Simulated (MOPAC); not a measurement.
# C8H16 (1-octene) at PM6-DH+, part 2 of 2

MOPAC 23.2.5. Earlier steps stand in the parts before.

**3. The doublet cation: a geometry optimisation at PM6-DH+**

Contents of run.mop:

```
uhf gnorm=0.05 doublet cycles=300 disp charge=1 pm6-dh+ aux(precision=6) t=10m threads=1
optimise of C8H16

C     -0.353372 1    -3.081281 1     2.612989 1
C     -0.007097 1    -2.108692 1     1.772180 1
C     -0.645808 1    -0.751520 1     1.759291 1
C      0.380092 1     0.379344 1     1.589030 1
C      0.936348 1     0.493047 1     0.163305 1
C     -0.101511 1     1.035337 1    -0.827685 1
C      0.466767 1     1.115402 1    -2.251076 1
C     -0.562523 1     1.657154 1    -3.240309 1
H      0.102593 1    -4.059755 1     2.605136 1
H     -1.114571 1    -2.980286 1     3.371573 1
H      0.771781 1    -2.253637 1     1.020037 1
H     -1.390192 1    -0.714552 1     0.933764 1
H     -1.228394 1    -0.579123 1     2.686889 1
H      1.217827 1     0.225165 1     2.298023 1
H     -0.086405 1     1.339494 1     1.884802 1
H      1.825264 1     1.153702 1     0.171560 1
H      1.301706 1    -0.495583 1    -0.177336 1
H     -0.447120 1     2.035422 1    -0.503075 1
H     -1.002026 1     0.390053 1    -0.818540 1
H      1.368944 1     1.758038 1    -2.261218 1
H      0.806438 1     0.112751 1    -2.577463 1
H     -0.148041 1     1.711779 1    -4.253082 1
H     -1.453609 1     1.020660 1    -3.284773 1
H     -0.894000 1     2.665350 1    -2.966809 1
```

Started as:

```bash
mopac run.mop
```

run.out:

```text
MOPAC v23.2.5
PM6-DH+ CALCULATION RESULTS

 *  PM6-DH+    - CORRECT DISPERSION AND HYDROGEN BOND TERMS USING PM6-DH+
 *  DOUBLET    - SPIN STATE DEFINED AS A DOUBLET
 *  UHF        - UNRESTRICTED HARTREE-FOCK CALCULATION
 *
 *
 *
 *                 CHARGE ON SYSTEM = +1
 *
 *
 *
 *  THREADS=1  - MULTI-THREADING NOT USED
 *  CYCLES=    - DO A MAXIMUM OF 300 STEPS
 *  GNORM      - EXIT WHEN GRADIENT NORM DROPS BELOW 0.050
 *  AUX        - OUTPUT AUXILIARY INFORMATION
 *  DISP       - PRINT DISPERSION AND HYDROGEN BOND ENERGIES
uhf gnorm=0.05 doublet cycles=300 disp charge=1 pm6-dh+ aux(precision=6) t=10m threads=1
 optimise of C8H16

   ATOM   CHEMICAL          X               Y               Z
  NUMBER   SYMBOL      (ANGSTROMS)     (ANGSTROMS)     (ANGSTROMS)

     1       C         -0.35337200  *  -3.08128100  *   2.61298900  *
     2       C         -0.00709700  *  -2.10869200  *   1.77218000  *
     3       C         -0.64580800  *  -0.75152000  *   1.75929100  *
     4       C          0.38009200  *   0.37934400  *   1.58903000  *
     5       C          0.93634800  *   0.49304700  *   0.16330500  *
     6       C         -0.10151100  *   1.03533700  *  -0.82768500  *
     7       C          0.46676700  *   1.11540200  *  -2.25107600  *
     8       C         -0.56252300  *   1.65715400  *  -3.24030900  *
     9       H          0.10259300  *  -4.05975500  *   2.60513600  *
    10       H         -1.11457100  *  -2.98028600  *   3.37157300  *
    11       H          0.77178100  *  -2.25363700  *   1.02003700  *
    12       H         -1.39019200  *  -0.71455200  *   0.93376400  *
    13       H         -1.22839400  *  -0.57912300  *   2.68688900  *
    14       H          1.21782700  *   0.22516500  *   2.29802300  *
    15       H         -0.08640500  *   1.33949400  *   1.88480200  *
    16       H          1.82526400  *   1.15370200  *   0.17156000  *
    17       H          1.30170600  *  -0.49558300  *  -0.17733600  *
    18       H         -0.44712000  *   2.03542200  *  -0.50307500  *
    19       H         -1.00202600  *   0.39005300  *  -0.81854000  *
    20       H          1.36894400  *   1.75803800  *  -2.26121800  *
    21       H          0.80643800  *   0.11275100  *  -2.57746300  *
    22       H         -0.14804100  *   1.71177900  *  -4.25308200  *
    23       H         -1.45360900  *   1.02066000  *  -3.28477300  *
    24       H         -0.89400000  *   2.66535000  *  -2.96680900  *

          CARTESIAN COORDINATES

    NO.       ATOM           X           Y           Z

     1         C         -0.3534     -3.0813      2.6130
     2         C         -0.0071     -2.1087      1.7722
     3         C         -0.6458     -0.7515      1.7593
     4         C          0.3801      0.3793      1.5890
     5         C          0.9363      0.4930      0.1633
     6         C         -0.1015      1.0353     -0.8277
     7         C          0.4668      1.1154     -2.2511
     8         C         -0.5625      1.6572     -3.2403
     9         H          0.1026     -4.0598      2.6051
    10         H         -1.1146     -2.9803      3.3716
    11         H          0.7718     -2.2536      1.0200
    12         H         -1.3902     -0.7146      0.9338
    13         H         -1.2284     -0.5791      2.6869
    14         H          1.2178      0.2252      2.2980
    15         H         -0.0864      1.3395      1.8848
    16         H          1.8253      1.1537      0.1716
    17         H          1.3017     -0.4956     -0.1773
    18         H         -0.4471      2.0354     -0.5031
    19         H         -1.0020      0.3901     -0.8185
    20         H          1.3689      1.7580     -2.2612
    21         H          0.8064      0.1128     -2.5775
    22         H         -0.1480      1.7118     -4.2531
    23         H         -1.4536      1.0207     -3.2848
    24         H         -0.8940      2.6654     -2.9668

 "Third-Generation Hydrogen-Bonding Corrections for Semiempirical QM Methods and Force Fields"

           Empirical Formula: C8 H16  =    24 atoms

      MOLECULAR POINT GROUP   :   C1

 DOUBLET STATE CALCULATION

          UHF CALCULATION, NO. OF ALPHA ELECTRONS =   24
                           NO. OF BETA  ELECTRONS =   23

          Geometry optimization using EF

          DIAGONAL MATRIX USED AS START HESSIAN

 CYCLE:     1 TIME:   0.008 TIME LEFT: 10.00M  GRAD.:   184.925 HEAT:  200.5803
 CYCLE:     2 TIME:   0.008 TIME LEFT: 10.00M  GRAD.:    83.953 HEAT:  195.6751
 CYCLE:     3 TIME:   0.000 TIME LEFT: 10.00M  GRAD.:    65.415 HEAT:  194.9730
 CYCLE:     4 TIME:   0.008 TIME LEFT: 10.00M  GRAD.:    24.483 HEAT:  193.6738
 CYCLE:     5 TIME:   0.008 TIME LEFT: 10.00M  GRAD.:    15.520 HEAT:  193.4761
 CYCLE:     6 TIME:   0.008 TIME LEFT: 10.00M  GRAD.:    10.250 HEAT:  193.3695
 CYCLE:     7 TIME:   0.008 TIME LEFT: 10.00M  GRAD.:     7.670 HEAT:  193.3168
 CYCLE:     8 TIME:   0.000 TIME LEFT: 10.00M  GRAD.:     9.461 HEAT:  193.2680
 CYCLE:     9 TIME:   0.008 TIME LEFT: 10.00M  GRAD.:     6.313 HEAT:  193.1967
 CYCLE:    10 TIME:   0.008 TIME LEFT: 10.00M  GRAD.:     9.145 HEAT:  193.1824
[... 125 lines of further cycles ...]
 CYCLE:   136 TIME:   0.008 TIME LEFT:  9.99M  GRAD.:     1.718 HEAT:  190.8830
 CYCLE:   137 TIME:   0.008 TIME LEFT:  9.99M  GRAD.:     0.124 HEAT:  190.8780
 CYCLE:   138 TIME:   0.000 TIME LEFT:  9.99M  GRAD.:     0.235 HEAT:  190.8781
 CYCLE:   139 TIME:   0.000 TIME LEFT:  9.99M  GRAD.:     0.172 HEAT:  190.8780
 CYCLE:   140 TIME:   0.008 TIME LEFT:  9.99M  GRAD.:     0.267 HEAT:  190.8781
 CYCLE:   141 TIME:   0.000 TIME LEFT:  9.99M  GRAD.:     0.097 HEAT:  190.8779
 CYCLE:   142 TIME:   0.008 TIME LEFT:  9.99M  GRAD.:     1.193 HEAT:  190.8805
 CYCLE:   143 TIME:   0.008 TIME LEFT:  9.99M  GRAD.:     0.101 HEAT:  190.8779
 CYCLE:   144 TIME:   0.000 TIME LEFT:  9.99M  GRAD.:     0.164 HEAT:  190.8780
 CYCLE:   145 TIME:   0.008 TIME LEFT:  9.99M  GRAD.:     0.099 HEAT:  190.8779

 HEAT OF FORMATION IS ESSENTIALLY STATIONARY

 -------------------------------------------------------------------------------
 uhf gnorm=0.05 doublet cycles=300 disp charge=1 pm6-dh+ aux(precision=6) t=10m threads=1
 optimise of C8H16

     GEOMETRY OPTIMISED USING EIGENVECTOR FOLLOWING (EF).
     SCF FIELD WAS ACHIEVED

                              PM6-DH+ CALCULATION

          FINAL HEAT OF FORMATION =        190.87792 KCAL/MOL =     798.63321 KJ/MOL

          TOTAL ENERGY            =     -27410.78405 KCAL/MOL = ELECTRONIC ENERGY + CORE-CORE REPULSION
          ENERGY OF ATOMS         =      27603.42057 KCAL/MOL
                              SUM =        192.63653 KCAL/MOL
          DISPERSION ENERGY       =         -1.75861 KCAL/MOL
                              SUM =        190.87792 KCAL/MOL = FINAL HEAT OF FORMATION

          TOTAL ENERGY            =      -1188.64410 EV
          ELECTRONIC ENERGY       =      -6325.88403 EV
          CORE-CORE REPULSION     =       5137.23994 EV
          COSMO AREA              =        186.19 SQUARE ANGSTROMS
          COSMO VOLUME            =        182.74 CUBIC ANGSTROMS

          GRADIENT NORM           =          0.09947          =       0.02030 PER ATOM
          IONIZATION POTENTIAL    =         14.214888 EV
          ALPHA SOMO LUMO (EV)    =        -14.215 -6.630
          BETA  SOMO LUMO (EV)    =        -14.217 -7.877
          NO. OF ALPHA ELECTRONS  =         24
          NO. OF BETA  ELECTRONS  =         23
          MOLECULAR WEIGHT        =        112.2144         POINT GROUP:  C1

          MOLECULAR DIMENSIONS (Angstroms)

            Atom       Atom       Distance
            H    22    H    10     8.32618
            H    15    H     9     5.00686
            H    23    H    17     3.49333

          SCF CALCULATIONS        =        163

          WALL-CLOCK TIME         =      0.680 SECONDS
          COMPUTATION TIME        =      0.536 SECONDS

   ATOM   CHEMICAL          X               Y               Z
  NUMBER   SYMBOL      (ANGSTROMS)     (ANGSTROMS)     (ANGSTROMS)

     1       C         -0.65317171  *  -3.11566432  *   2.03995154  *
     2       C          0.06660144  *  -1.95242596  *   1.73073492  *
     3       C         -0.49087536  *  -0.62742471  *   1.76293487  *
     4       C          0.53891292  *   0.51733407  *   1.71993191  *
     5       C          1.07178204  *   0.74974921  *   0.30276803  *
     6       C         -0.05411702  *   1.06525636  *  -0.69061714  *
     7       C          0.41264923  *   0.93266470  *  -2.14541046  *
     8       C         -0.71038467  *   1.25201932  *  -3.12573591  *
     9       H         -0.53509804  *  -4.05021723  *   1.48042363  *
    10       H         -1.36873141  *  -3.18756965  *   2.86428028  *
    11       H          1.13644438  *  -2.06477700  *   1.43155542  *
    12       H         -1.15925371  *  -0.46739636  *   0.82096708  *
    13       H         -1.25932707  *  -0.46916093  *   2.56468275  *
    14       H          1.37283641  *   0.32813149  *   2.42464069  *
    15       H          0.05229755  *   1.44711922  *   2.09415615  *
    16       H          1.79802197  *   1.59322594  *   0.31729638  *
    17       H          1.66331879  *  -0.11973221  *  -0.04236664  *
    18       H         -0.43709059  *   2.09257644  *  -0.51667503  *
    19       H         -0.92691611  *   0.39202942  *  -0.51251738  *
    20       H          1.26865429  *   1.61601921  *  -2.32895217  *
    21       H          0.79928170  *  -0.08693643  *  -2.33811307  *
    22       H         -0.36440255  *   1.16058504  *  -4.16495920  *
    23       H         -1.56803031  *   0.58048569  *  -3.01435176  *
    24       H         -1.07828077  *   2.27954735  *  -3.00868714  *

                             CARTESIAN COORDINATES

   1    C       -0.653171711    -3.115664318     2.039951542
   2    C        0.066601443    -1.952425963     1.730734916
   3    C       -0.490875357    -0.627424715     1.762934866
   4    C        0.538912918     0.517334073     1.719931914
   5    C        1.071782044     0.749749208     0.302768027
   6    C       -0.054117023     1.065256360    -0.690617140
   7    C        0.412649227     0.932664700    -2.145410461
   8    C       -0.710384674     1.252019319    -3.125735905
   9    H       -0.535098044    -4.050217234     1.480423634
  10    H       -1.368731411    -3.187569648     2.864280278
  11    H        1.136444379    -2.064777004     1.431555423
  12    H       -1.159253715    -0.467396361     0.820967082
  13    H       -1.259327068    -0.469160932     2.564682749
  14    H        1.372836411     0.328131490     2.424640693
  15    H        0.052297551     1.447119218     2.094156148
  16    H        1.798021966     1.593225940     0.317296384
  17    H        1.663318789    -0.119732214    -0.042366637
  18    H       -0.437090588     2.092576439    -0.516675026
  19    H       -0.926916109     0.392029421    -0.512517380
  20    H        1.268654290     1.616019207    -2.328952174
  21    H        0.799281700    -0.086936426    -2.338113074
  22    H       -0.364402551     1.160585042    -4.164959204
  23    H       -1.568030313     0.580485686    -3.014351761
  24    H       -1.078280772     2.279547352    -3.008687141

           Empirical Formula: C8 H16  =    24 atoms

      MOLECULAR POINT GROUP   :   C1

          ALPHA EIGENVALUES
 -34.76555 -32.48232 -30.73738 -28.89283 -26.86116 -26.09418 -23.84386 -23.44863
 -21.89361 -21.27311 -20.14286 -19.66084 -19.10961 -18.33666 -18.00467 -17.33479
 -16.90347 -16.53689 -16.32365 -15.88923 -15.17291 -14.96830 -14.60841 -14.21489
  -6.62972  -2.19533  -1.88232  -1.19686  -0.82261  -0.46136  -0.25338  -0.07671
   0.16885   0.52935   0.67428   1.29010   1.50648   1.89416   1.90835   2.18318
   2.38843   2.84215   2.97132   3.19498   3.40676   3.55349   3.74534   4.42867

           BETA EIGENVALUES
 -34.62488 -32.35954 -30.66676 -28.80135 -26.79967 -25.93558 -23.80459 -23.41144
 -21.65057 -21.06433 -19.91943 -19.47651 -19.01247 -18.24422 -17.96286 -17.06147
 -16.85238 -16.51485 -15.88183 -15.19928 -14.97093 -14.60697 -14.21732  -7.87732
  -5.33537  -1.98866  -1.74617  -1.12916  -0.74955  -0.38736  -0.08383   0.10606
   0.18977   0.56367   0.68347   1.29169   1.51061   1.89584   1.90906   2.18646
   2.39268   2.84297   2.97295   3.19656   3.40682   3.55356   3.74560   4.42867

              NET ATOMIC CHARGES AND DIPOLE CONTRIBUTIONS

  ATOM NO.   TYPE          CHARGE      No. of ELECS.   s-Pop       p-Pop
    1          C          -0.199864        4.1999     1.18553     3.01433
    2          C           0.286554        3.7134     1.17327     2.54017
    3          C          -0.423224        4.4232     1.10545     3.31777
    4          C          -0.228187        4.2282     1.09073     3.13745
    5          C          -0.288755        4.2888     1.09089     3.19786
    6          C          -0.253109        4.2531     1.09051     3.16259
    7          C          -0.222224        4.2222     1.08095     3.14127
    8          C          -0.467042        4.4670     1.08202     3.38502
    9          H           0.227164        0.7728     0.77284
   10          H           0.225846        0.7742     0.77415
   11          H           0.200281        0.7997     0.79972
   12          H           0.282317        0.7177     0.71768
   13          H           0.231486        0.7685     0.76851
   14          H           0.153644        0.8464     0.84636
   15          H           0.172433        0.8276     0.82757
   16          H           0.170420        0.8296     0.82958
   17          H           0.136804        0.8632     0.86320
   18          H           0.153323        0.8467     0.84668
   19          H           0.104188        0.8958     0.89581
   20          H           0.144249        0.8558     0.85575
   21          H           0.125832        0.8742     0.87417
   22          H           0.162993        0.8370     0.83701
   23          H           0.146378        0.8536     0.85362
   24          H           0.158489        0.8415     0.84151
 DIPOLE           X         Y         Z       TOTAL
 POINT-CHG.    -1.167    -7.062     6.426     9.619
 HYBRID        -0.276    -0.380     0.190     0.507
 SUM           -1.443    -7.443     6.616    10.062

          ATOMIC ORBITAL ELECTRON POPULATIONS

     Atom    s        px        py        pz
    1  C   1.18553   0.92003   1.05050   1.04381
    2  C   1.17327   1.04253   0.95861   0.53904
    3  C   1.10545   1.13822   0.99286   1.18669
    4  C   1.09073   1.04863   1.02153   1.06730
    5  C   1.09089   1.07086   1.16757   0.95944
    6  C   1.09051   1.01920   1.14405   0.99934
    7  C   1.08095   1.05534   1.14054   0.94539
    8  C   1.08202   1.09299   1.17375   1.11828
    9  H   0.77284
   10  H   0.77415
   11  H   0.79972
   12  H   0.71768
   13  H   0.76851
   14  H   0.84636
   15  H   0.82757
   16  H   0.82958
   17  H   0.86320
   18  H   0.84668
   19  H   0.89581
   20  H   0.85575
   21  H   0.87417
   22  H   0.83701
   23  H   0.85362
   24  H   0.84151

                    (SZ)    =    0.500000
                    (S**2)  =    0.756932

          ATOMIC ORBITAL SPIN POPULATIONS

    Atom   Total    s     px     py     pz
         Atomic
    1  C  0.7706  0.015  0.450  0.096  0.209
    2  C  0.1542 -0.002 -0.021 -0.002  0.179
    3  C  0.0377  0.000 -0.006  0.013  0.030
    4  C  0.0045 -0.000  0.000  0.004  0.000
    5  C  0.0012  0.000 -0.000  0.000  0.001
    6  C  0.0037  0.000  0.002  0.002  0.000
    7  C -0.0001 -0.000  0.000  0.000 -0.000
    8  C  0.0000  0.000  0.000  0.000  0.000
    9  H -0.0168 -0.017
   10  H -0.0163 -0.016
   11  H  0.0109  0.011
   12  H  0.0285  0.029
   13  H  0.0188  0.019
   14  H  0.0002  0.000
   15  H  0.0018  0.002
   16  H  0.0005  0.000
   17  H  0.0003  0.000
   18  H  0.0001  0.000
   19  H -0.0000 -0.000
   20  H  0.0002  0.000
   21  H  0.0000  0.000
   22  H -0.0000 -0.000
   23  H  0.0000  0.000
   24  H -0.0000 -0.000

 *                    *
 * JOB ENDED NORMALLY *
 *                    *

 TOTAL JOB TIME:             0.68 SECONDS

 == MOPAC DONE ==
```

It took 0.7 s on 1 thread of AMD EPYC 9R45 (Zen 5), shared host.

The path in brief:

```tsv
step	energy from the first frame kept (eV)	largest force (eV/Å)
0	0.0000	6.1173
6	-0.3150	0.1424
12	-0.3228	0.0961
18	-0.3249	0.0351
24	-0.3311	0.1258
30	-0.3448	0.1334
36	-0.3605	0.1712
42	-0.3748	0.1197
48	-0.4023	0.2023
54	-0.4078	0.0286
60	-0.4113	0.0280
66	-0.4128	0.0358
72	-0.4139	0.0203
78	-0.4143	0.0198
84	-0.4152	0.0226
90	-0.4159	0.0279
96	-0.4174	0.0204
102	-0.4187	0.0654
108	-0.4194	0.0112
114	-0.4197	0.0531
120	-0.4203	0.0371
126	-0.4207	0.0026
132	-0.4207	0.0036
138	-0.4207	0.0033
144	-0.4207	0.0016
```

After the run. Some bond lengths: C1–C2 1.402 Å, C2–C3 1.438 Å, C3–C4 1.540 Å, C4–C5 1.532 Å, C5–C6 1.534 Å, C6–C7 1.534 Å, C7–C8 1.525 Å, C1–H9 1.096 Å, C1–H10 1.094 Å, C2–H11 1.117 Å, C3–H12 1.166 Å, C3–H13 1.122 Å, C4–H14 1.108 Å, C4–H15 1.114 Å, C5–H16 1.113 Å, C5–H17 1.107 Å. Some angles: C1–C2–C3 124.1°, C2–C3–C4 115.2°, C3–C4–C5 111.8°, C4–C5–C6 112.0°, C5–C6–C7 111.9°, C6–C7–C8 111.6°, C1–C2–H11 117.9°, C3–C2–H11 118.0°, C2–C1–H9 122.7°, C2–C1–H10 123.8°.

**4. What came out**

The summary covers parts 1 to 2.

Level: PM6-DH+.

```
                                                               quantity           value
                                run 1, PM6-DH+: total energy at the end    -44.01752 Eh
                                          run 1, PM6-DH+: dipole moment          0.66 D
                                            run 1, PM6-DH+: HOMO energy        -9.97 eV
                                            run 1, PM6-DH+: LUMO energy         1.35 eV
                                          run 1, PM6-DH+: HOMO–LUMO gap        11.32 eV
                                      run 1, PM6-DH+: dispersion energy    -7.05 kJ/mol
                                      run 1, PM6-DH+: heat of formation  -19.7 kcal/mol
                                doublet cation: total energy at the end    -43.68186 Eh
                             doublet cation: HOMO energy (over α and β)       -14.21 eV
                             doublet cation: LUMO energy (over α and β)        -7.88 eV
                                      doublet cation: dispersion energy    -7.36 kJ/mol
                                      doublet cation: heat of formation  190.9 kcal/mol
                                                   doublet cation: ⟨S²⟩           0.757
adiabatic ionisation energy (to the doublet cation, no zero-point term)        9.131 eV
```

What this shows: The adiabatic ionisation energy (to the doublet cation, no zero-point term) is 9.13 eV (211 kcal/mol). The optimisation (run 1, PM6-DH+) took 223 steps and changed the energy by -0.251 eV. Mulliken charges (run 1, PM6-DH+) run from -0.59 on C8 to +0.20 on H10. The measured heat of formation at 298 K is -19.4 kcal/mol (CRC Handbook of Chemistry and Physics); the method is off by -0.2 kcal/mol. The optimisation (doublet cation) took 144 steps and changed the energy by -0.421 eV.
